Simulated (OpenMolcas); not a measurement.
# Pd⁴⁺ among point charges: CASSCF and CASPT2 levels and susceptibility

Aim: the splitting of the states of Pd⁴⁺ in the field of 6 point charges, its lowest levels with spin-orbit coupling and its magnetic susceptibility.

Method: state-averaged CASSCF and CASPT2, spin-orbit coupling by RASSI with atomic mean-field integrals. Code: OpenMolcas 26.06.

**1. What is computed**

```
Species                           : Pd⁴⁺ (palladium, Z = 46, 42 electrons)
Basis                             : ANO-RCC-VDZP [6s5p3d1f], 43 functions
Scalar Hamiltonian                : DKH2, point nucleus
Inactive shells                   : 1s 2s 2p 3s 3p 3d 4s 4p
Active space                      : 6 electrons in 5 orbitals (4d)
Some configurations of this space : 4d⁶
Orbitals                          : optimised for each spin and parity, averaged over all roots
```

Outer shells as boxes (Hund's rule):

4d6
```
4d [↑↓][↑ ][↑ ][↑ ][↑ ]
```

The ion sits among 6 point charges of -0.75 e arranged as an octahedron (Oh), 2.02 Å from the ion.

The work runs as a chain of OpenMolcas steps in one folder; each step below is one input file. Labels, J, g values, rates, χT and fits are worked out afterwards by a script from the matrices that RASSI stores. The input lists half of the charges; inversion (Group=XYZ) makes the rest.

**2. Basis and integrals**

a.inp reads:

```
&GATEWAY
Coord
1

Pd 0.0 0.0 0.0
Basis=ANO-RCC-VDZP
Group=XYZ
NoMove
AngMom=0.0 0.0 0.0
AMFI
XField
3 Angstrom 0
2.020000 0.000000 0.000000 -0.750000
0.000000 2.020000 0.000000 -0.750000
0.000000 0.000000 2.020000 -0.750000
&SEWARD
```

Run with:

```console
$ OMP_NUM_THREADS=1 MOLCAS_MEM=1689 MOLCAS_PROJECT=a pymolcas a.inp > a.log
```

The log of the run:

```text
Basis set label: PD.ANO-RCC...6S5P3D1F.

      Electronic valence basis set:
      ------------------
      Associated Effective Charge  46.000000 au
      Associated Actual Charge     46.000000 au
      Nuclear Model: Point charge

      Shell  nPrim  nBasis  Cartesian Spherical Contaminant
         s      21       6        X
         p      18       5        X
         d      13       3                 X
         f       6       1                 X
                  Relativistic Douglas-Kroll-Hess integrals:
                    - DKH order of Hamiltonian: 2
                    - DKH order of Properties : 0
                  Atomic mean-field integrals
```

**3. Reference wave functions, quintets of even parity, 5 roots**

a.inp reads:

```
&RASSCF
FileOrb=start.orb
Symmetry=1
Spin=5
nActEl=6 0 0
Inactive=9 9
Ras2=5 0
CIRoot=5 5 1
SDav=5
CIMx=300
Iter=120 100
PrWF=0.3
OrbListing=Nothing
MaxOrb=0
>>> COPY $Project.JobIph JOB001
```

start.orb holds the contracted functions of the basis, ordered by shell, or the orbitals of the step before.

The log of the run, shortened:

```text
[...]
      Number of active orbitals                  5
[...]
      Spin quantum number                      2.0
[...]
      Active orbitals                            5   0
[...]
      Number of CSFs                             5
      Number of root(s) required                 5
[...]
      Convergence after  7 iterations
[...]
      Natural orbitals and occupation numbers for root  1
      sym 1:   2.000000   1.000000   1.000000   1.000000   1.000000
      Natural orbitals and occupation numbers for root  2
      sym 1:   1.000000   1.000000   1.000000   2.000000   1.000000
      Natural orbitals and occupation numbers for root  3
      sym 1:   1.000000   2.000000   1.000000   1.000000   1.000000
::    RASSCF root number  1 Total energy:  -5042.88461467
::    RASSCF root number  2 Total energy:  -5042.88461467
::    RASSCF root number  3 Total energy:  -5042.88461467
::    RASSCF root number  4 Total energy:  -5042.87409347
::    RASSCF root number  5 Total energy:  -5042.87409347
```

**4. Reference wave functions, triplets of even parity, 45 roots**

a.inp reads:

```
&RASSCF
FileOrb=start.orb
Symmetry=1
Spin=3
nActEl=6 0 0
Inactive=9 9
Ras2=5 0
CIRoot=45 45 1
SDav=45
CIMx=300
Iter=120 100
PrWF=0.3
OrbListing=Nothing
MaxOrb=0
>>> COPY $Project.JobIph JOB002
```

The log of the run, shortened:

```text
[...]
      Number of active orbitals                  5
[...]
      Spin quantum number                      1.0
[...]
      Active orbitals                            5   0
[...]
      Number of CSFs                            45
      Number of root(s) required                45
[...]
      Convergence after  7 iterations
[...]
      Natural orbitals and occupation numbers for root  1
      sym 1:   1.238611   1.657022   0.422509   1.705590   0.976268
      Natural orbitals and occupation numbers for root  2
      sym 1:   1.228668   1.666513   0.408978   1.705165   0.990677
      Natural orbitals and occupation numbers for root  3
      sym 1:   1.706492   1.273603   0.927359   1.623979   0.468567
::    RASSCF root number  1 Total energy:  -5042.79205537
::    RASSCF root number  2 Total energy:  -5042.79205537
::    RASSCF root number  3 Total energy:  -5042.79205537
[...]
::    RASSCF root number 27 Total energy:  -5042.75484653
::    RASSCF root number 28 Total energy:  -5042.75419810
::    RASSCF root number 29 Total energy:  -5042.75419810
::    RASSCF root number 30 Total energy:  -5042.75419810
```

**5. Reference wave functions, singlets of even parity, 50 roots**

a.inp reads:

```
&RASSCF
FileOrb=start.orb
Symmetry=1
Spin=1
nActEl=6 0 0
Inactive=9 9
Ras2=5 0
CIRoot=50 50 1
SDav=50
CIMx=300
Iter=120 100
PrWF=0.3
OrbListing=Nothing
MaxOrb=0
>>> COPY $Project.JobIph JOB003
```

The log of the run, shortened:

```text
[...]
      Number of active orbitals                  5
[...]
      Spin quantum number                      0.0
[...]
      Active orbitals                            5   0
[...]
      Number of CSFs                            50
      Number of root(s) required                50
[...]
      Convergence after  7 iterations
[...]
      Natural orbitals and occupation numbers for root  1
      sym 1:   0.219244   1.853838   0.219244   1.853838   1.853838
      Natural orbitals and occupation numbers for root  2
      sym 1:   0.698704   1.548946   0.510404   1.333859   1.908088
      Natural orbitals and occupation numbers for root  3
      sym 1:   0.826618   1.895121   0.382788   1.706629   1.188843
::    RASSCF root number  1 Total energy:  -5042.75168364
::    RASSCF root number  2 Total energy:  -5042.74609076
::    RASSCF root number  3 Total energy:  -5042.74609076
[...]
::    RASSCF root number 27 Total energy:  -5042.68643280
::    RASSCF root number 28 Total energy:  -5042.68643280
::    RASSCF root number 29 Total energy:  -5042.66729913
::    RASSCF root number 30 Total energy:  -5042.66527111
```

**6. RASSI: spin-orbit coupling between the states**

a.inp reads:

```
&RASSI
NrOfJobIphs=3 5 45 50
1 2 3 4 5
1 2 3 4 5 6 7 8 9 10 11 12 13 14 15 16 17 18 19 20 21 22 23 24 25 26 27
28 29 30 31 32 33 34 35 36 37 38 39 40 41 42 43 44 45
1 2 3 4 5 6 7 8 9 10 11 12 13 14 15 16 17 18 19 20 21 22 23 24 25 26 27
28 29 30 31 32 33 34 35 36 37 38 39 40 41 42 43 44 45 46 47 48 49 50
IphNames
JOB001
JOB002
JOB003
EJob
SpinOrbit
DIPRint=1.0
SOCoupling=1000.0
Subsets=2
Property=9
'ANGMOM' 1 'ANGMOM' 2 'ANGMOM' 3 'MLTPL  1' 1 'MLTPL  1' 2 'MLTPL  1' 3
'AMFI' 1 'AMFI' 2 'AMFI' 3
SOProperty=3
'ANGMOM' 1 'ANGMOM' 2 'ANGMOM' 3
```

The log of the run:

```text
SPIN-FREE ENERGIES:
  (Shifted by EMIN (a.u.) =      -5042.8846146723)

 SF State       Relative EMIN(au)   Rel lowest level(eV)    D:o, cm**(-1)      L_eff

     1             0.0000000000        0.0000000000              0.0000         2.0
     2             0.0000000000        0.0000000000              0.0000         2.0
     3             0.0000000000        0.0000000000              0.0000         2.0
     4             0.0105212062        0.2862966068           2309.1379         2.0
     5             0.0105212062        0.2862966068           2309.1379         2.0
     6             0.0925593001        2.5186668668          20314.4183         4.7
     7             0.0925593001        2.5186668668          20314.4183         4.7
     8             0.0925593001        2.5186668668          20314.4183         4.7
     9             0.0961361638        2.6159982856          21099.4491         4.9
    10             0.0961361638        2.6159982856          21099.4491         4.9
    11             0.0961361638        2.6159982856          21099.4491         4.9
    12             0.1008257934        2.7436096080          22128.7038         4.6
    13             0.1008257934        2.7436096080          22128.7038         4.6
    14             0.1008257934        2.7436096080          22128.7038         4.6
    15             0.1035103249        2.8166594316          22717.8904         5.0
    16             0.1035103249        2.8166594316          22717.8904         5.0
    17             0.1106224898        3.0101912988          24278.8302         2.6
    18             0.1106224898        3.0101912988          24278.8302         2.6
    19             0.1106224898        3.0101912988          24278.8302         2.6
    20             0.1139771508        3.1014762729          25015.0931         3.5
    21             0.1139771508        3.1014762729          25015.0931         3.5
    22             0.1139771508        3.1014762729          25015.0931         3.5
    23             0.1175264307        3.1980570993          25794.0700         3.5
    24             0.1175264307        3.1980570993          25794.0700         3.5
    25             0.1175264307        3.1980570993          25794.0700         3.5
    26             0.1182368863        3.2173895827          25949.9970         3.0
    27             0.1205625068        3.2806729383          26460.4117         3.7
    28             0.1205625068        3.2806729383          26460.4117         3.7
    29             0.1205625068        3.2806729383          26460.4117         3.7
    30             0.1249679965        3.4005524208          27427.3050         4.0
    31             0.1249679965        3.4005524208          27427.3050         4.0
    32             0.1297681438        3.5311710821          28480.8155         4.0
    33             0.1304165710        3.5488156858          28623.1288         3.7
    34             0.1304165710        3.5488156858          28623.1288         3.7
    35             0.1304165710        3.5488156858          28623.1288         3.7
    51             0.1329310366        3.6172377822          29174.9903         5.3
    52             0.1385239133        3.7694277099          30402.4848         5.6
    53             0.1385239133        3.7694277099          30402.4848         5.6
    54             0.1385239133        3.7694277099          30402.4848         5.6
    55             0.1438370325        3.9140050475          31568.5797         6.0
Eigenvalues of complex Hamiltonian:
   -----------------------------------
  (Shifted by EMIN (a.u.) =      -5042.8846146723)

 SO State       Relative EMIN(au)   Rel lowest level(eV)    D:o, cm**(-1)     J-value

     1            -0.0099063296        0.0000000000              0.0000         3.1
     2            -0.0099063296        0.0000000000              0.0000         3.3
     3            -0.0099063296        0.0000000000              0.0000         3.0
     4            -0.0082543282        0.0449532475            362.5724         3.2
     5            -0.0082543282        0.0449532475            362.5724         3.0
     6            -0.0076710997        0.0608237028            490.5762         3.6
     7            -0.0076710997        0.0608237028            490.5762         2.9
     8            -0.0076710997        0.0608237028            490.5762         2.7
     9            -0.0064493433        0.0940693891            758.7208         3.1
    10            -0.0003867820        0.2590400844           2089.2992         2.9
    11            -0.0003867820        0.2590400844           2089.2992         2.0
    12            -0.0003867820        0.2590400844           2089.2992         2.0
    13             0.0012990036        0.3049126499           2459.2864         2.2
    14             0.0012990036        0.3049126499           2459.2864         2.2
    15             0.0012990036        0.3049126499           2459.2864         2.0
    16             0.0090623562        0.5161642352           4163.1453         2.4
    17             0.0105636221        0.5570157599           4492.6351         2.1
    18             0.0105636221        0.5570157599           4492.6351         1.7
    19             0.0105636221        0.5570157599           4492.6351         2.1
    20             0.0115176826        0.5829770694           4702.0272         1.9
    21             0.0115176826        0.5829770694           4702.0272         1.5
    22             0.0135881277        0.6393167524           5156.4374         1.1
    23             0.0135881277        0.6393167524           5156.4374         1.1
    24             0.0135881277        0.6393167524           5156.4374         1.2
    25             0.0150129355        0.6780877465           5469.1465         0.5
    26             0.0844003260        2.5662148300          20697.9185         3.4
    27             0.0850354412        2.5834971946          20837.3101         3.2
    28             0.0850354412        2.5834971946          20837.3101         4.6
    29             0.0864195608        2.6211610084          21141.0893         2.6
    30             0.0864195608        2.6211610084          21141.0893         4.7
    31             0.0864195608        2.6211610084          21141.0893         4.7
    32             0.0879188733        2.6619593787          21470.1503         3.6
    33             0.0879188733        2.6619593787          21470.1503         3.5
    34             0.0879188733        2.6619593787          21470.1503         3.7
    35             0.0903157024        2.7271804212          21996.1935         4.7
    36             0.0915138281        2.7597830836          22259.1517         3.8
    37             0.0915138281        2.7597830836          22259.1517         3.7
    38             0.0915138281        2.7597830836          22259.1517         3.8
    39             0.0915204585        2.7599635066          22260.6069         4.3
    40             0.0915204585        2.7599635066          22260.6069         4.3
    41             0.0915204585        2.7599635066          22260.6069         4.2
Weights of the five most important spin-orbit-free states for each spin-orbit state.

 SO State  Total energy (au)           Spin-free states, spin, and weights
 -------------------------------------------------------------------------------------------------------
    1        -0.009906       1 2.0  0.3386    3 2.0  0.3010    2 2.0  0.2804    5 2.0  0.0308    4 2.0  0.0301
    2        -0.009906       2 2.0  0.3519    3 2.0  0.3121    1 2.0  0.2559    5 2.0  0.0422    4 2.0  0.0187
    3        -0.009906       1 2.0  0.3254    3 2.0  0.3069    2 2.0  0.2876    4 2.0  0.0426    5 2.0  0.0183
    4        -0.008254       3 2.0  0.5291    1 2.0  0.1548    2 2.0  0.1173    4 2.0  0.0885    5 2.0  0.0885
    5        -0.008254       2 2.0  0.4169    1 2.0  0.3793    4 2.0  0.0885    5 2.0  0.0885   20 1.0  0.0050
    6        -0.007671       3 2.0  0.4355    2 2.0  0.2873    5 2.0  0.1504    4 2.0  0.0642    1 2.0  0.0410
    7        -0.007671       1 2.0  0.3731    2 2.0  0.2787    4 2.0  0.1361    3 2.0  0.1121    5 2.0  0.0785
    8        -0.007671       1 2.0  0.3497    3 2.0  0.2163    2 2.0  0.1979    4 2.0  0.1216    5 2.0  0.0930
    9        -0.006449       3 2.0  0.2112    1 2.0  0.2112    2 2.0  0.2112    5 2.0  0.1713    4 2.0  0.1713
   10        -0.000387       3 2.0  0.4517    2 2.0  0.4165    4 2.0  0.0624    1 2.0  0.0399    5 2.0  0.0177
   11        -0.000387       1 2.0  0.4183    3 2.0  0.3887    2 2.0  0.1010    4 2.0  0.0496    5 2.0  0.0306
   12        -0.000387       1 2.0  0.4498    2 2.0  0.3905    5 2.0  0.0720    3 2.0  0.0677    4 2.0  0.0082
```

These steps: 24 s of run time, 1 thread of Arm Neoverse V1, shared host.

States without spin-orbit coupling:

```
state  degeneracy  E (cm-1)  free-ion L (%)
  5T2           3         0         D (100)
   5E           2      2309         D (100)
  3T1           3     20314          H (85)
  3T2           3     21099          H (93)
  3T1           3     22129          H (75)
   3E           2     22718          H (97)
  3T1           3     24279          P (69)
  3T2           3     25015          F (60)
  3T1           3     25794          F (56)
  3A2           1     25950         F (100)
  3T2           3     26460          G (65)
   3E           2     27427          G (96)
  3A1           1     28481         G (100)
  3T1           3     28623          G (75)
  1A1           1     29175          I (64)
  1T1           3     30402          I (79)
  1T2           3     31569          I (98)
   1E           2     33037          I (57)
  1A2           1     33330         I (100)
  1T2           3     33538          I (92)
  1A1           1     33669          G (58)
  3T2           3     34054          D (99)
  1T1           3     34295          G (79)
   1E           2     35036          G (57)
```

With spin-orbit coupling:

```tsv
E (cm-1)	Degeneracy	Label	2S+1
0.0	3	T2	5
362.6	2	E	5
490.6	3	T1	5
758.7	1	A1	5
2089	3	T1	5
2459	3	T2	5
4163	1	A2	5
4493	3	T2	5
4702	2	E	5
5156	3	T1	5
5469	1	A1	5
20698	1	A1	3
20837	2	E	3
21141	3	T2	3
21470	3	T1	3
21996	1	A2	3
22259	3	T1	3
22261	3	T2	3
22432	2	E	3
22894	2	E	3
23153	3	T2	3
23281	3	T1	3
23524	1	A1	3
23541	3	T1	3
```

The table of states holds 24 of 43 computed; the rest, higher up, is left out.

Powder χT (cm³ K/mol): 3.60 at 2 K, 3.62 at 5 K, 3.65 at 10 K, 3.72 at 20 K, 3.91 at 50 K, 4.23 at 100 K, 4.50 at 150 K, 4.71 at 200 K, 4.87 at 250 K, 4.98 at 300 K.

Orbitals of the lowest block (energies include the constant potential of the surroundings):

```
shell     space  energy (hartree)  mean occupation  ⟨r²⟩ (bohr²)
   1s  inactive         -900.0150            2.000       0.00133
   2s  inactive         -135.3519            2.000        0.0224
   2p  inactive         -121.2843            6.000        0.0177
   3s  inactive          -26.5449            2.000         0.163
   3p  inactive          -21.7886            6.000         0.165
   3d  inactive          -14.2104           10.000         0.151
   4s  inactive           -4.7944            2.000          1.02
   4p  inactive           -3.3082            6.000          1.18
   4d      RAS2                              6.000          1.83
```

(Part 1 of 2 ends here.)
